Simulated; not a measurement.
# CH4S2Si: single points with varied inputs, part 2 of 2

Gaussian basis; the settings change from run to run.

## 6. revPBE0/6-31++G**

This run has density fitting with cc-pVTZ-jkfit.

in.yaml

```yaml
crystal:
  periodic: [false, false, false]
  atoms:
    - {symbol: S, position_ang: [-1.276617, 0.832279, -2.003167]}
    - {symbol: C, position_ang: [0.073065, 0.400919, -1.235944]}
    - {symbol: Si, position_ang: [0.200304, 0.351808, 0.636126]}
    - {symbol: S, position_ang: [0.464701, -1.671055, 1.269230]}
    - {symbol: H, position_ang: [0.944083, 0.088343, -1.820358]}
    - {symbol: H, position_ang: [-1.017425, 0.973031, 1.203241]}
    - {symbol: H, position_ang: [1.437311, 1.040572, 1.085489]}
    - {symbol: H, position_ang: [-0.733122, -2.072998, 0.809586]}
basis:
  gaussian: {orbitals: "6-31++G**", fitting: {mean_field: cc-pVTZ-jkfit}}
hamiltonian: {xc: {name: revPBE0}}
output: {forces: true}
```

The run is started by

```bash
$ dft run in.yaml --threads 2 --pin off --events-out ev --progress --plain --max-ram 4352MiB
```

The program printed:

```text
Functional definition: revPBE0
  name "revPBE0"
  cite "Zhang & Yang, Phys. Rev. Lett. 80, 890 (1998) doi:10.1103/PhysRevLett.80.890"
  cite "Adamo & Barone, J. Chem. Phys. 110, 6158 (1999) doi:10.1063/1.478522"
  cite "Perdew, Burke & Ernzerhof, Phys. Rev. Lett. 77, 3865 (1996) doi:10.1103/PhysRevLett.77.3865"
  parameter a = 0.25
  parameter kappa = 1.245
  parameter beta = 0.06672455060314922
  exchange = (1 - a)*pbe_x(kappa = kappa, mu = beta*pi^2/3) + a*exact_x
  correlation = pbe_c(beta = beta)
562 factors; integrals over basis functions are off by at most 3.1e-1 eV
mean field evaluation 1: about -30638.7771 eV, gradient 4.4e1 eV
mean field evaluation 2: about -30629.8340 eV, gradient 6.7e1 eV
mean field evaluation 4: about -30643.7041 eV, gradient 3.0e0 eV
mean field evaluation 8: about -30643.7305 eV, gradient 3.1e-2 eV
mean field -30643.73048622 eV, -1126.1363243019 hartree, gradient 4.5e-5 eV, S^2 0.000000; 0 other end points of the search recorded, 0 dependent functions left out
the calculation of the forces begins
reference -30643.73056280 eV, -1126.1363271162 hartree; 28, 28 occupied and 84, 84 virtual orbitals, 562 factors
Total energy: -30643.73056280 eV, -1126.1363271162 hartree
Atom 0 at    -1.276617     0.832279    -2.003167 Å, force    -0.531167     0.178479    -0.401904 eV/Å
Atom 1 at     0.073065     0.400919    -1.235944 Å, force     0.353471    -0.100159     0.077819 eV/Å
Atom 2 at     0.200304     0.351808     0.636126 Å, force     0.128621     0.199153     0.235278 eV/Å
Atom 3 at     0.464701    -1.671055     1.269230 Å, force     0.019026    -0.215643     0.092530 eV/Å
Atom 4 at     0.944083     0.088343    -1.820358 Å, force     0.076463    -0.020064    -0.045168 eV/Å
Atom 5 at    -1.017425     0.973031     1.203241 Å, force    -0.044625     0.012644     0.024226 eV/Å
Atom 6 at     1.437311     1.040572     1.085489 Å, force     0.029714     0.027665     0.008292 eV/Å
Atom 7 at    -0.733122    -2.072998     0.809586 Å, force    -0.031503    -0.082075     0.008927 eV/Å
Dipole moment:     0.083795     0.022850     0.046311 e Å
```

Run time: 1.8 s. Hardware: 2 threads of Arm Neoverse V2, shared host.

Largest force 0.690 eV/Å, dipole 0.47 D.

## 7. SVWN5/def2-TZVPD

Changes to in.yaml since step 6:

```diff
@@ -12,4 +12,3 @@
 basis:
-  gaussian: {orbitals: "6-31++G**", fitting: {mean_field: cc-pVTZ-jkfit}}
-hamiltonian: {xc: {name: revPBE0}}
-output: {forces: true}
+  gaussian: {orbitals: def2-TZVPD}
+hamiltonian: {xc: {name: SVWN5}}
```

Same command.

The program printed:

```text
Functional definition: SVWN5
  name "SVWN5"
  cite "Dirac, Proc. Camb. Phil. Soc. 26, 376 (1930) doi:10.1017/S0305004100016108"
  cite "Slater, Phys. Rev. 81, 385 (1951) doi:10.1103/PhysRev.81.385"
  cite "Vosko, Wilk & Nusair, Can. J. Phys. 58, 1200 (1980) doi:10.1139/p80-159"
  exchange = slater_x
  correlation = vwn5_c
1239 factors; their error is unknown
mean field evaluation 1: about -30525.5401 eV, gradient 6.5e1 eV
mean field evaluation 2: about -30490.6204 eV, gradient 1.2e2 eV
mean field evaluation 4: about -30535.4809 eV, gradient 1.1e1 eV
mean field evaluation 8: about -30535.8129 eV, gradient 2.6e-1 eV
mean field evaluation 16: about -30535.7941 eV, gradient 1.7e-4 eV
mean field -30535.79407983 eV, -1122.1697345292 hartree, gradient 4.5e-5 eV, S^2 0.000000; 1 other end points of the search recorded, 0 dependent functions left out
reference -30535.79415113 eV, -1122.1697371494 hartree; 28, 28 occupied and 180, 180 virtual orbitals, 1239 factors
Total energy: -30535.79415113 eV, -1122.1697371494 hartree
```

Run time: 2 s. Hardware: 2 threads of Arm Neoverse V2, shared host.

## 8. PBE-QIDH/6-31G*

Options: high accuracy.

Changes to in.yaml since step 7:

```diff
@@ -12,3 +12,4 @@
 basis:
-  gaussian: {orbitals: def2-TZVPD}
-hamiltonian: {xc: {name: SVWN5}}
+  gaussian: {orbitals: "6-31G*"}
+hamiltonian: {xc: {name: PBE-QIDH}}
+accuracy: high
```

Launched as before.

The program printed:

```text
Functional definition: PBE-QIDH
  name "PBE-QIDH"
  cite "Brémond, Sancho-García, Pérez-Jiménez & Adamo, J. Chem. Phys. 141, 031101 (2014) doi:10.1063/1.4890314"
  cite "Perdew, Burke & Ernzerhof, Phys. Rev. Lett. 77, 3865 (1996) doi:10.1103/PhysRevLett.77.3865"
  parameter a = 3^(-1/3)
  parameter c = 1/3
  exchange = (1 - a)*pbe_x + a*exact_x
  correlation = (1 - c)*pbe_c + c*(mp2_os + mp2_ss)
1702 factors; integrals over basis functions are off by at most 3.9e-9 eV
mean field evaluation 1: about -30622.0704 eV, gradient 1.5e1 eV
mean field evaluation 2: about -30622.1135 eV, gradient 1.5e1 eV
mean field evaluation 4: about -30622.9522 eV, gradient 1.9e0 eV
mean field evaluation 8: about -30622.9642 eV, gradient 3.3e-2 eV
mean field evaluation 16: about -30622.9642 eV, gradient 5.0e-5 eV
mean field -30622.96419160 eV, -1125.3731770506 hartree, gradient 6.8e-8 eV, S^2 0.000000; 0 other end points of the search recorded, 0 dependent functions left out
16 core orbitals not correlated: weight in the atoms' cores, before any rotation towards them, 1.000 or more for the frozen orbitals, at most 0.000 for the correlated occupied ones
reference -30622.96419257 eV, -1125.3731770863 hartree; 12, 12 occupied and 52, 52 virtual orbitals, 1702 factors
second order -13.98179605 eV of doubles, -0.00000000 eV of singles
Total energy: -30627.62479125 eV, -1125.5444509289 hartree
```

Wall time 5.5 s (2 threads of Arm Neoverse V2, shared host).

## 9. CAM-B3LYP/STO-3G

Set apart from the defaults: density fitting with def2-universal-jkfit, finite nuclei, D4 dispersion, the search for lower states set to full.

Changes to in.yaml since step 8:

```diff
@@ -12,4 +12,4 @@
 basis:
-  gaussian: {orbitals: "6-31G*"}
-hamiltonian: {xc: {name: PBE-QIDH}}
-accuracy: high
+  gaussian: {orbitals: STO-3G, fitting: {mean_field: def2-universal-jkfit}, nuclear_model: gaussian}
+hamiltonian: {xc: {name: CAM-B3LYP}, dispersion: d4}
+scf: {lower_state_search: full}
```

Launched as before.

The program printed:

```text
Functional definition: CAM-B3LYP
  name "CAM-B3LYP"
  cite "Yanai, Tew & Handy, Chem. Phys. Lett. 393, 51 (2004) doi:10.1016/j.cplett.2004.06.011"
  cite "Iikura, Tsuneda, Yanai & Hirao, J. Chem. Phys. 115, 3540 (2001) doi:10.1063/1.1383587"
  cite "Becke, Phys. Rev. A 38, 3098 (1988) doi:10.1103/PhysRevA.38.3098"
  cite "Lee, Yang & Parr, Phys. Rev. B 37, 785 (1988) doi:10.1103/PhysRevB.37.785"
  cite "Vosko, Wilk & Nusair, Can. J. Phys. 58, 1200 (1980) doi:10.1139/p80-159"
  parameter alpha = 0.19
  parameter beta = 0.46
  parameter omega = 0.33/bohr
  parameter ac = 0.81
  # Exact exchange under (alpha + beta erf(omega r))/r, Becke's under what is left of 1/r.
  exchange = (1 - alpha - beta)*b88_x + beta*b88_x_sr(omega) + alpha*exact_x + beta*exact_x_lr(omega)
  correlation = (1 - ac)*vwn5_c + ac*lyp_c
531 factors; integrals over basis functions are off by at most 8.7e-3 eV
531 factors; integrals over basis functions are off by at most 3.2e-7 eV
mean field evaluation 1: about -30301.4264 eV, gradient 2.3e1 eV
mean field evaluation 2: about -30301.4274 eV, gradient 2.3e1 eV
mean field evaluation 4: about -30303.3612 eV, gradient 4.5e0 eV
mean field evaluation 8: about -30303.4261 eV, gradient 3.2e-2 eV
mean field -30303.42608051 eV, -1113.6303680586 hartree, gradient 1.9e-5 eV, S^2 0.000000; 0 other end points of the search recorded, 0 dependent functions left out
reference -30303.42616578 eV, -1113.6303711923 hartree; 28, 28 occupied and 8, 8 virtual orbitals, 531 factors
Total energy: -30303.61939021 eV, -1113.6374720594 hartree
```

It took 0.65 s on 2 threads of Arm Neoverse V2, shared host.

## 10. wPBEh/def2-TZVP

Set apart from the defaults: charge +1, multiplicity 2, a point charge of 0.50 e beside it.

Changes to in.yaml since step 9:

```diff
@@ -12,4 +12,5 @@
 basis:
-  gaussian: {orbitals: STO-3G, fitting: {mean_field: def2-universal-jkfit}, nuclear_model: gaussian}
-hamiltonian: {xc: {name: CAM-B3LYP}, dispersion: d4}
-scf: {lower_state_search: full}
+  gaussian: {orbitals: def2-TZVP, point_charges: [{charge: 0.50, position_ang: [6.048, 0.061, -0.949]}]}
+total_charge: 1
+magnetization: {spin_polarized: true, initial_magnetization: 1}
+hamiltonian: {xc: {name: wPBEh}}
```

The command is unchanged.

The program printed:

```text
Functional definition: wPBEh
  name "wPBEh"
  cite "Heyd, Scuseria & Ernzerhof, J. Chem. Phys. 118, 8207 (2003) doi:10.1063/1.1564060"
  cite "Krukau, Vydrov, Izmaylov & Scuseria, J. Chem. Phys. 125, 224106 (2006) doi:10.1063/1.2404663"
  cite "Heyd & Scuseria, J. Chem. Phys. 120, 7274 (2004) doi:10.1063/1.1668634"
  cite "Ernzerhof & Perdew, J. Chem. Phys. 109, 3313 (1998) doi:10.1063/1.476928"
  cite "Perdew, Burke & Ernzerhof, Phys. Rev. Lett. 77, 3865 (1996) doi:10.1103/PhysRevLett.77.3865"
  parent pbe
  parameter a = 0.25
  parameter omega = 0.11/bohr
  exchange = wpbe_x - a*pbe_x_sr(omega) + a*exact_x_sr(omega)
  correlation = pbe_c
1166 factors; their error is unknown
77 factors; integrals over basis functions are off by at most 4.7e-7 eV
mean field evaluation 1: about -30617.8597 eV, gradient 5.1e1 eV
mean field evaluation 2: about -30582.0258 eV, gradient 8.7e1 eV
mean field evaluation 4: about -30624.4547 eV, gradient 2.7e1 eV
mean field evaluation 8: about -30631.2400 eV, gradient 2.8e-1 eV
mean field evaluation 16: about -30631.3185 eV, gradient 8.0e-3 eV
mean field evaluation 32: about -30631.2356 eV, gradient 2.1e0 eV
mean field -30631.31853007 eV, -1125.6801933268 hartree, gradient 3.6e-5 eV, S^2 0.761622; 3 other end points of the search recorded, 0 dependent functions left out
reference -30631.31857221 eV, -1125.6801948753 hartree; 28, 27 occupied and 138, 139 virtual orbitals, 1166 factors
Total energy: -30631.31857221 eV, -1125.6801948753 hartree
```

Wall time 9.5 s (2 threads of Arm Neoverse V2, shared host); peak memory 0.56 GiB.

⟨S²⟩ 0.762.

## 11. The runs in one table

```tsv
level	charge	multiplicity	geometry	functions	energy (eV)	time
PBEsol/STO-3G	0	1	relaxed	36	-30235.815	0.65 s
rPW86-PBE/cc-pVTZ-DK	0	1	shaken	188	-30752.710	31 s
wB97M-V/x2c-TZVPPall	0	1	shaken	213	-30725.101	11 s
BLYP/pcseg-2	0	1	relaxed	188	-30652.438	2.3 s
revPBE0/6-31++G**	0	1	relaxed	112	-30643.731	1.8 s
SVWN5/def2-TZVPD	0	1	relaxed	208	-30535.794	2 s
PBE-QIDH/6-31G*	0	1	relaxed	80	-30627.625	5.5 s
CAM-B3LYP/STO-3G	0	1	relaxed	36	-30303.619	0.65 s
wPBEh/def2-TZVP	1	2	relaxed, point charge	166	-30631.319	9.5 s
```

## 12. What came out

The summary covers parts 1 to 2.

| quantity | value |
| --- | --- |
| runs | 9 |
| quickest | PBEsol/STO-3G, 0.65 s |
| slowest | rPW86-PBE/cc-pVTZ-DK, 31 s |
| spread of total energies, same state and geometry | 416.6 eV |
| dipole, same state and geometry | 0.27 to 0.47 D |

What this shows: rPW86-PBE/cc-pVTZ-DK took 48 times as long as PBEsol/STO-3G. The jobs differ in tasks and options as well as level. At the PBE0-D4/def2-TZVP geometry and in the same state, runs without warnings or point charges leave forces up to 0.97 eV/Å (PBEsol/STO-3G), against 4.2 eV/Å where the atoms were moved.
